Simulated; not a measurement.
# BN: the γ surface of a lattice plane

How does the energy of BN (F-43m, No. 216; 12 atoms in the cell) change over two coordinates at once? A grid of runs gives the map.

Computed with an electronic-structure code (DFT PBEsol, scalar-relativistic, plane waves, PAW, unless a step's input says otherwise).

7 further runs of the same task are left out: 7 set aside as unsound or not needed. Runs told in other sessions of the task aren't counted.

## 1. Starting point

Symmetry: F-43m, No. 216, cubic system. Conventional cell: a = 3.605 Å, b = 3.605 Å, c = 3.605 Å, α = 90.00°, β = 90.00°, γ = 90.00°. B (site symmetry -43m) has 4 N at 1.56 Å in its first shell of neighbours. Around N (site symmetry -43m) lie 4 B at 1.56 Å.

Structure file:

```cif
data_structure
_symmetry_space_group_name_H-M 'F-43m'
_symmetry_Int_Tables_number 216
_cell_length_a 3.6052
_cell_length_b 3.6052
_cell_length_c 3.6052
_cell_angle_alpha 90.000
_cell_angle_beta 90.000
_cell_angle_gamma 90.000
_cell_volume 46.86
loop_
_atom_site_label
_atom_site_type_symbol
_atom_site_symmetry_multiplicity
_atom_site_Wyckoff_symbol
_atom_site_fract_x
_atom_site_fract_y
_atom_site_fract_z
_atom_site_occupancy
B1 B 4 a 0.00000 0.00000 0.00000 1
N1 N 4 c 0.25000 0.25000 0.25000 1
```

It goes back to an entry of the Materials Project.

This cell was relaxed beforehand with the same method: volume 5.86 Å³/atom, gap on the mesh 4.29 eV.

## 2. The zero of the map: the relaxed cell repeated 6 times

input.yaml reads:

```yaml
crystal:
  lattice:
    - [1.8026024952, -1.8026024952, 0.0]
    - [1.8026024952, 0.0, -1.8026024952]
    - [7.2104099807, 7.2104099807, 7.2104099807]
  atoms:
    - { symbol: B, position: [0.3333333333, 0.3333333333, 0.3333333333] }
    - { symbol: B, position: [0.6666666667, 0.6666666667, 0.1666666667] }
    - { symbol: B, position: [0.0, 0.0, 0.5] }
    - { symbol: B, position: [0.3333333333, 0.3333333333, 0.8333333333] }
    - { symbol: B, position: [0.6666666667, 0.6666666667, 0.6666666667] }
    - { symbol: B, position: [0.0, 1.0, 0.0] }
    - { symbol: "N", position: [0.6666666667, 0.6666666667, 0.5416666667] }
    - { symbol: "N", position: [1.0, 1.0, 0.375] }
    - { symbol: "N", position: [0.3333333333, 0.3333333333, 0.7083333333] }
    - { symbol: "N", position: [0.6666666667, 0.6666666667, 0.0416666667] }
    - { symbol: "N", position: [0.0, 0.0, 0.875] }
    - { symbol: "N", position: [0.3333333333, 0.3333333333, 0.2083333333] }
basis:
  ecutwfc: 520.0
kpoints:
  mp_grid: { grid: [10, 10, 2] }
hamiltonian:
  xc: pbesol
  pseudopotentials: { kind: paw, paw: { folder: soft_1 } }
scf:
  occupations: { method: gaussian, width: 0.05 }
output:
  forces: true
  stress: true
  eigenvalues: true
```

The run is started by

```bash
> dft run input.yaml --threads 2 --pin off --max-ram 4096MiB --backend cpu --events-out ev --progress --plain --runs-dir out
```

The program printed (excerpt; [...] marks lines left out):

```text
Warning: <dir> the record states the generating functional pbe (its physics header spells it `PBE`), which answers neither for hamiltonian.xc's functional nor for the pbesol family's — results may be inconsistent (PPs are generated against a specific XC)
[...]
Warning: RAYON_NUM_THREADS=2 ignored (pool sized by the plan → 2); use --threads N
[...]
Pseudopotentials: kind: paw
Pseudopotential: B, paw, valence charge 3, recommended cutoff 420 eV (normal), <dir>
Pseudopotential: N, paw, valence charge 5, recommended cutoff 420 eV (normal), <dir>
Functional definition: PBEsol
[...]
Crystal: 12 atoms, lattice volume = 70.288 Å³
Basis set: ecut = 520 eV, 1919 PW (Γ), exchange–correlation on 40×40×192 points (8 copies of the dense FFT grid, shifted against one another)
[...]
SCF converged after 7 iterations
Free energy (F): -3203.061439 eV
[...]
E sigma→0 (E₀):  -3203.061439 eV
Fermi energy:    13.402580 eV
[...]
--- Forces (eV/Å), atoms counted from 1 ---
  atom   1  B      0.00001300     0.00001300     0.00001300
  atom   2  B      0.00001300     0.00001300     0.00001300
  atom   3  B      0.00001300     0.00001300     0.00001300
  atom   4  B      0.00001300     0.00001300     0.00001300
  atom   5  B      0.00001300     0.00001300     0.00001300
  atom   6  B      0.00001300     0.00001300     0.00001300
  atom   7  N     -0.00000983    -0.00000983    -0.00000983
  atom   8  N     -0.00000983    -0.00000983    -0.00000983
[...]
--- Stress (GPa, compression-positive) ---
        0.000881      -0.000504      -0.000504
       -0.000504       0.000881      -0.000504
       -0.000504      -0.000504       0.000881
  P = ⅓ Tr σ = 0.0009 GPa (0.009 kbar)
--- Band table (eV; the first three rows and the last of 28) ---
[...]
```

It took 8.4 s on 2 threads of Arm Neoverse N1, shared host; peak memory 0.33 GiB.

## 3. Plan of the scan

Gamma surface: rigid slide across a plane, one fault a cell; the plane is (1 −1 1) of the conventional cell, and the faces at the cut hold N and B.

First coordinate, slide along a1: 12 values from 0.000 to 0.917, periodic. Second coordinate, slide along a2: 12 values from 0.000 to 0.917, periodic.

Nothing else is relaxed (rigid halves, spacing across the cut fixed). Energies count from the perfect crystal.


Of the runs on the grid, 8 are shown in the steps below; the others differ only in the two coordinates.

## 4. Grid point (4/12, 10/12) of the map's two axes

input.yaml reads:

```yaml
crystal:
  lattice:
    - [1.8026024952, -1.8026024952, 0.0]
    - [1.8026024952, 0.0, -1.8026024952]
    - [9.3134462251, 6.6095424823, 5.7082412347]
  atoms:
    - { symbol: B, position: [0.2569555556, 0.1423888889, 0.2291333333] }
    - { symbol: B, position: [0.6458444444, 0.6146111111, 0.0624666667] }
    - { symbol: B, position: [-0.1319333333, -0.3298333333, 0.3958] }
    - { symbol: B, position: [0.0902888889, -0.2742777778, 0.7291333333] }
    - { symbol: B, position: [0.4791777778, 0.1979444444, 0.5624666667] }
    - { symbol: B, position: [-0.2986, 0.2535, 0.8958] }
    - { symbol: "N", position: [0.5208444444, 0.3021111111, 0.4374666667] }
    - { symbol: "N", position: [0.9097333333, 0.7743333333, 0.2708] }
    - { symbol: "N", position: [0.1319555556, -0.1701111111, 0.6041333333] }
    - { symbol: "N", position: [0.3541777778, -0.1145555556, 0.9374666667] }
    - { symbol: "N", position: [-0.2569333333, -0.6423333333, 0.7708] }
    - { symbol: "N", position: [0.2986222222, 0.2465555556, 0.1041333333] }
basis:
  ecutwfc: 520.0
kpoints:
  mp_grid: { grid: [10, 10, 2] }
hamiltonian:
  xc: pbesol
  pseudopotentials: { kind: paw, paw: { folder: soft_1 } }
scf:
  occupations: { method: gaussian, width: 0.05 }
output:
  forces: true
  stress: true
  eigenvalues: true
```

The run is started by

```bash
> dft run input.yaml --threads 2 --pin off --max-ram 4096MiB --backend cpu --events-out ev --progress --plain --runs-dir out
```

The program printed (excerpt; [...] marks lines left out):

```text
Warning: <dir> the record states the generating functional pbe (its physics header spells it `PBE`), which answers neither for hamiltonian.xc's functional nor for the pbesol family's — results may be inconsistent (PPs are generated against a specific XC)
[...]
Warning: crystal.symmetry: narrowed to the stabiliser of the k-point mesh — unitary ops 2 → 1; excluded 1 operation that carries a point of the 10×10×2 mesh (shift [0, 0, 0]) off the mesh (the run samples exactly the mesh kpoints.mp_grid names, as under crystal.symmetry.detect: false, and [...]
Warning: RAYON_NUM_THREADS=2 ignored (pool sized by the plan → 2); use --threads N
[...]
[... 1 set-up line as earlier in the session ...]
[...]
E sigma→0 (E₀):  -3201.712315 eV
Fermi energy:    13.031480 eV
[...]
--- Forces (eV/Å), atoms counted from 1 ---
  atom   1  B      0.08891129     0.18159555     0.08891278
  atom   2  B     -1.15193204     2.48890433    -1.15193139
  atom   3  B      0.05934815     0.07706243     0.05934851
  atom   4  B      0.04417600     0.08662755     0.04417546
  atom   5  B      0.06182908     0.06644853     0.06183035
  atom   6  B     -0.21319589     0.20763884    -0.21319499
  atom   7  N     -0.06395526    -0.06429273    -0.06395511
  atom   8  N     -0.07643965    -0.03248848    -0.07644177
[...]
--- Stress (GPa, compression-positive) ---
       -4.065344       6.927301      -6.949792
        6.927302       7.321849       6.927301
       -6.949792       6.927300      -4.065262
  P = ⅓ Tr σ = -0.2696 GPa (-2.696 kbar)
--- Band table (eV; the first three rows and the last of 104) ---
[...]
```

Wall time 34 s (2 threads of Arm Neoverse N1, shared host); peak memory 0.5 GiB.

Energy on the map's scale: 240 meV/Å².

## 5. The run at (6/12, 8/12) of the map's two axes

input.yaml reads:

```yaml
crystal:
  lattice:
    - [1.8026024952, -1.8026024952, 0.0]
    - [1.8026024952, 0.0, -1.8026024952]
    - [9.3134462251, 6.3091087331, 6.0086749839]
  atoms:
    - { symbol: B, position: [0.2187666667, 0.1805777778, 0.2291333333] }
    - { symbol: B, position: [0.6354333333, 0.6250222222, 0.0624666667] }
    - { symbol: B, position: [-0.1979, -0.2638666667, 0.3958] }
    - { symbol: B, position: [-0.0312333333, -0.1527555556, 0.7291333333] }
    - { symbol: B, position: [0.3854333333, 0.2916888889, 0.5624666667] }
    - { symbol: B, position: [-0.4479, 0.4028, 0.8958] }
    - { symbol: "N", position: [0.4479333333, 0.3750222222, 0.4374666667] }
    - { symbol: "N", position: [0.8646, 0.8194666667, 0.2708] }
    - { symbol: "N", position: [0.0312666667, -0.0694222222, 0.6041333333] }
    - { symbol: "N", position: [0.1979333333, 0.0416888889, 0.9374666667] }
    - { symbol: "N", position: [-0.3854, -0.5138666667, 0.7708] }
    - { symbol: "N", position: [0.2812666667, 0.2639111111, 0.1041333333] }
basis:
  ecutwfc: 520.0
kpoints:
  mp_grid: { grid: [10, 10, 2] }
hamiltonian:
  xc: pbesol
  pseudopotentials: { kind: paw, paw: { folder: soft_1 } }
scf:
  occupations: { method: gaussian, width: 0.05 }
output:
  forces: true
  stress: true
  eigenvalues: true
```

The run is started by

```bash
> dft run input.yaml --threads 2 --pin off --max-ram 4096MiB --backend cpu --events-out ev --progress --plain --runs-dir out
```

The program printed (excerpt; [...] marks lines left out):

```text
[...]
SCF converged after 8 iterations
Free energy (F): -3200.727531 eV
[...]
E sigma→0 (E₀):  -3200.727531 eV
Fermi energy:    13.033369 eV
[...]
--- Forces (eV/Å), atoms counted from 1 ---
  atom   1  B      0.29250986     0.15037499     0.11540880
  atom   2  B     -0.24679794     2.09886486    -0.14107111
  atom   3  B      0.10063553     0.10604700     0.09586942
[...]
  atom   5  B      0.09557282     0.09814611     0.09519667
  atom   6  B     -0.53847386     0.14450831    -0.11646299
  atom   7  N     -0.09653796    -0.09934887    -0.09892761
  atom   8  N     -0.09705761    -0.08403957    -0.10411957
[...]
--- Stress (GPa, compression-positive) ---
        3.206091       7.765691      -0.327081
        7.765691       1.358155       7.124252
       -0.327081       7.124253      -5.371791
  P = ⅓ Tr σ = -0.2692 GPa (-2.692 kbar)
--- Band table (eV; the first three rows and the last of 104) ---
[...]
```

Run time: 32 s. Hardware: 2 threads of Arm Neoverse N1, shared host; peak memory 0.5 GiB.

Energy on the map's scale: 415 meV/Å².

## 6. Grid point (4/12, 4/12) of the map's two axes

input.yaml reads:

```yaml
crystal:
  lattice:
    - [1.8026024952, -1.8026024952, 0.0]
    - [1.8026024952, 0.0, -1.8026024952]
    - [8.4121449775, 6.6095424823, 6.6095424823]
  atoms:
    - { symbol: B, position: [0.2569555556, 0.2569555556, 0.2291333333] }
    - { symbol: B, position: [0.6458444444, 0.6458444444, 0.0624666667] }
    - { symbol: B, position: [-0.1319333333, -0.1319333333, 0.3958] }
    - { symbol: B, position: [0.0902888889, 0.0902888889, 0.7291333333] }
    - { symbol: B, position: [0.4791777778, 0.4791777778, 0.5624666667] }
    - { symbol: B, position: [-0.2986, 0.7014, 0.8958] }
    - { symbol: "N", position: [0.5208444444, 0.5208444444, 0.4374666667] }
    - { symbol: "N", position: [0.9097333333, 0.9097333333, 0.2708] }
    - { symbol: "N", position: [0.1319555556, 0.1319555556, 0.6041333333] }
    - { symbol: "N", position: [0.3541777778, 0.3541777778, 0.9374666667] }
    - { symbol: "N", position: [-0.2569333333, -0.2569333333, 0.7708] }
    - { symbol: "N", position: [0.2986222222, 0.2986222222, 0.1041333333] }
basis:
  ecutwfc: 520.0
kpoints:
  mp_grid: { grid: [10, 10, 2] }
hamiltonian:
  xc: pbesol
  pseudopotentials: { kind: paw, paw: { folder: soft_1 } }
scf:
  occupations: { method: gaussian, width: 0.05 }
output:
  forces: true
  stress: true
  eigenvalues: true
  write_density: true
  write_potential: true
  elf: true
  volumetric_format: npy
```

The run is started by

```bash
> dft run input.yaml --threads 2 --pin off --max-ram 4096MiB --backend cpu --events-out ev --progress --plain --runs-dir out
```

The program printed (excerpt; [...] marks lines left out):

```text
[...]
SCF converged after 8 iterations
Free energy (F): -3198.958637 eV
[...]
E sigma→0 (E₀):  -3198.958637 eV
Fermi energy:    12.811234 eV
[...]
--- Forces (eV/Å), atoms counted from 1 ---
  atom   1  B      0.45777795     0.45778832     0.45778832
  atom   2  B      0.86744854     0.86744934     0.86744934
  atom   3  B      0.12673176     0.12673850     0.12673850
  atom   4  B      0.12562743     0.12563498     0.12563498
  atom   5  B      0.12714977     0.12715431     0.12715431
  atom   6  B     -0.15965337    -0.15965267    -0.15965267
  atom   7  N     -0.12778964    -0.12780164    -0.12780164
  atom   8  N     -0.12950592    -0.12952050    -0.12952050
[...]
--- Stress (GPa, compression-positive) ---
        4.835658      11.633486      11.633486
       11.633486       4.835785      11.633509
       11.633486      11.633509       4.835785
  P = ⅓ Tr σ = 4.8357 GPa (48.357 kbar)
--- Band table (eV; the first three rows and the last of 62) ---
[...]
```

It took 27 s on 2 threads of Arm Neoverse N1, shared host; peak memory 0.42 GiB.

Axes a, b and c in the maps are those of this run's conventional cell (a, b, c = 2.549, 2.549, 37.466 Å).

Density in a lattice plane of the grid's cell (edges 2.55 and 37.47 Å, at 0.000 of the third edge), which holds B and N.

Ten even steps from '0' (0.08 e/Å³) to '9' (3.64 e/Å³):
```
000000
210001
321012
001210
122221
982028
971017
001210
000100
320002
000000
000100
011011
011111
862126
002320
011211
951015
000100
000000
```
Columns run along the first of these edges and rows up along the second, over one cell in 6 and 20 even steps from the bottom left corner. Atoms in the plane (fractional): B at (1.00, 0.74), B at (1.00, 0.35), B at (1.00, 0.13), B at (1.00, 0.91), B at (1.00, 0.52), B at (1.00, 0.30), N at (1.00, 0.48), N at (1.00, 0.09), N at (1.00, 0.87), N at (0.00, 0.65), N at (1.00, 0.26), N at (1.00, 0.70).

ELF in the same plane.

Ten even steps from ' ' (0.00) to '@' (0.93):
```
    ::--::  
------::----
####++::++##
  ::##@@##::
  ==%%##%%++
  ##%%--%%##
::####::####
  ..++##++..
....--++--..
@@%%::  ::%%
::..::--::..
    --==--  
  --++==++--
  --##**##--
::%%%%--%%%%
  ::%%@@%%::
::++##**##++
**%%++..++##
    --**--  
    ::==::  
```
Columns run along the first of these edges and rows up along the second, over one cell in 6 and 20 even steps from the bottom left corner. Atoms in the plane (fractional): B at (1.00, 0.74), B at (1.00, 0.35), B at (1.00, 0.13), B at (1.00, 0.91), B at (1.00, 0.52), B at (1.00, 0.30), N at (1.00, 0.48), N at (1.00, 0.09), N at (1.00, 0.87), N at (0.00, 0.65), N at (1.00, 0.26), N at (1.00, 0.70).

Both are smooth fields of the valence electrons: close to the nuclei they are not physical.

Outside the cores ELF peaks at 0.93 on the N–B line, 0.8 Å from N; 0.85 in the shell around N, 0.6 Å from N.

That is 729 meV/Å² from the zero.

## 7. Point (5/12, 8/12) of the map's two axes

input.yaml reads:

```yaml
crystal:
  lattice:
    - [1.8026024952, -1.8026024952, 0.0]
    - [1.8026024952, 0.0, -1.8026024952]
    - [9.1632293505, 6.4593256077, 6.0086749839]
  atoms:
    - { symbol: B, position: [0.2378611111, 0.1805777778, 0.2291333333] }
    - { symbol: B, position: [0.6406388889, 0.6250222222, 0.0624666667] }
    - { symbol: B, position: [-0.1649166667, -0.2638666667, 0.3958] }
    - { symbol: B, position: [0.0295277778, -0.1527555556, 0.7291333333] }
    - { symbol: B, position: [0.4323055556, 0.2916888889, 0.5624666667] }
    - { symbol: B, position: [-0.37325, 0.4028, 0.8958] }
    - { symbol: "N", position: [0.4843888889, 0.3750222222, 0.4374666667] }
    - { symbol: "N", position: [0.8871666667, 0.8194666667, 0.2708] }
    - { symbol: "N", position: [0.0816111111, -0.0694222222, 0.6041333333] }
    - { symbol: "N", position: [0.2760555556, 0.0416888889, 0.9374666667] }
    - { symbol: "N", position: [-0.3211666667, -0.5138666667, 0.7708] }
    - { symbol: "N", position: [0.2899444444, 0.2639111111, 0.1041333333] }
basis:
  ecutwfc: 520.0
kpoints:
  mp_grid: { grid: [10, 10, 2] }
hamiltonian:
  xc: pbesol
  pseudopotentials: { kind: paw, paw: { folder: soft_1 } }
scf:
  occupations: { method: gaussian, width: 0.05 }
output:
  forces: true
  stress: true
  eigenvalues: true
```

The run is started by

```bash
> dft run input.yaml --threads 2 --pin off --max-ram 4096MiB --backend cpu --events-out ev --progress --plain --runs-dir out
```

The program printed (excerpt; [...] marks lines left out):

```text
Warning: <dir> the record states the generating functional pbe (its physics header spells it `PBE`), which answers neither for hamiltonian.xc's functional nor for the pbesol family's — results may be inconsistent (PPs are generated against a specific XC)
[...]
Warning: RAYON_NUM_THREADS=2 ignored (pool sized by the plan → 2); use --threads N
[...]
[... 4 set-up lines as earlier in the session ...]
[...]
  atom   2  B     -0.27124392     2.33686066    -1.02057690
  atom   3  B      0.09027887     0.09760966     0.07886161
  atom   4  B      0.07030234     0.10085517     0.05908135
  atom   5  B      0.08532629     0.08822300     0.08363122
  atom   6  B     -0.55225261     0.20092912    -0.01108433
  atom   7  N     -0.08494487    -0.08804366    -0.08828748
  atom   8  N     -0.08450430    -0.06335411    -0.10441837
[...]
--- Stress (GPa, compression-positive) ---
        6.156262       9.787116      -2.698382
        9.787116       4.275371       6.068936
       -2.698380       6.068937     -10.085198
  P = ⅓ Tr σ = 0.1155 GPa (1.155 kbar)
--- Band table (eV; the first three rows and the last of 104) ---
[...]
```

It took 32 s on 2 threads of Arm Neoverse N1, shared host; peak memory 0.5 GiB.

On the map this point reads 375 meV/Å².

## 8. The same system, input altered

input.yaml, as its differences from that of step 7:

```diff
@@ -27,5 +27,7 @@
   occupations: { method: gaussian, width: 0.05 }
+  initial_density: { chi_scale: 0.3 }
 output:
   forces: true
+  eigenvalues: true
   stress: true
-  eigenvalues: true
+total_charge: 1
```

The run is started by

```bash
> dft run input.yaml --threads 2 --pin off --max-ram 4096MiB --backend cpu --events-out ev --progress --plain --runs-dir out
```

The program printed (excerpt; [...] marks lines left out):

```text
Warning: <dir> the record states the generating functional pbe (its physics header spells it `PBE`), which answers neither for hamiltonian.xc's functional nor for the pbesol family's — results may be inconsistent (PPs are generated against a specific XC)
[...]
Warning: RAYON_NUM_THREADS=2 ignored (pool sized by the plan → 2); use --threads N
[...]
[... 4 set-up lines as earlier in the session ...]
[...]
  atom   2  B      0.27337974     2.62087695    -0.12711494
  atom   3  B      0.04592876     0.05957268     0.04627458
  atom   4  B      0.03477959    -0.01314767     0.02826811
  atom   5  B     -0.05225866    -0.05787769    -0.06507995
  atom   6  B     -0.17564664     0.44220452     0.59858139
  atom   7  N      0.00398813     0.02941409     0.04386331
  atom   8  N     -0.25423596    -0.26561865    -0.31853989
[...]
--- Stress (GPa, compression-positive) ---
       15.330323       6.861950      -3.936214
        6.861951      16.122349       3.515883
       -3.936212       3.515884       4.418079
  P = ⅓ Tr σ = 11.9569 GPa (119.569 kbar)
--- Band table (eV; the first three rows and the last of 104) ---
[...]
```

Run time: 34 s. Hardware: 2 threads of Arm Neoverse N1, shared host; peak memory 0.48 GiB.

## 9. Checking the result

The run converged and reported no error, with warnings (pseudo functional mismatch). Its log warns: «<dir> the record states the generating functional pbe (its physics header spells it `PBE`) ...»

In the input, total_charge is 1. The typed charge changes the electron count, so this is no longer the system that was meant.

The way back: delete total_charge (the default then holds).

| run | ending | energy change | pressure (GPa) | gap (eV) | force (eV/Å) | cycles | time |
| --- | --- | --- | --- | --- | --- | --- | --- |
| step 7 | converged | - | 0.1 | 2.43 | 2.72 | 8 | 32 s |
| altered | converged | not comparable | 12.0 | 0.00 | 2.64 | 10 | 34 s |

A change of charge puts the total energy on another scale; the pressure goes from 0.1 to 12.0 GPa, the Fermi level moves into a band, so no gap parts filled from empty levels (it was 2.43 eV) and the largest force goes from 2.72 to 2.64 eV/Å. A charged periodic cell is neutralised by a uniform background, so its energy and pressure also depend on the cell's size.

(Part 1 of 2 ends here.)
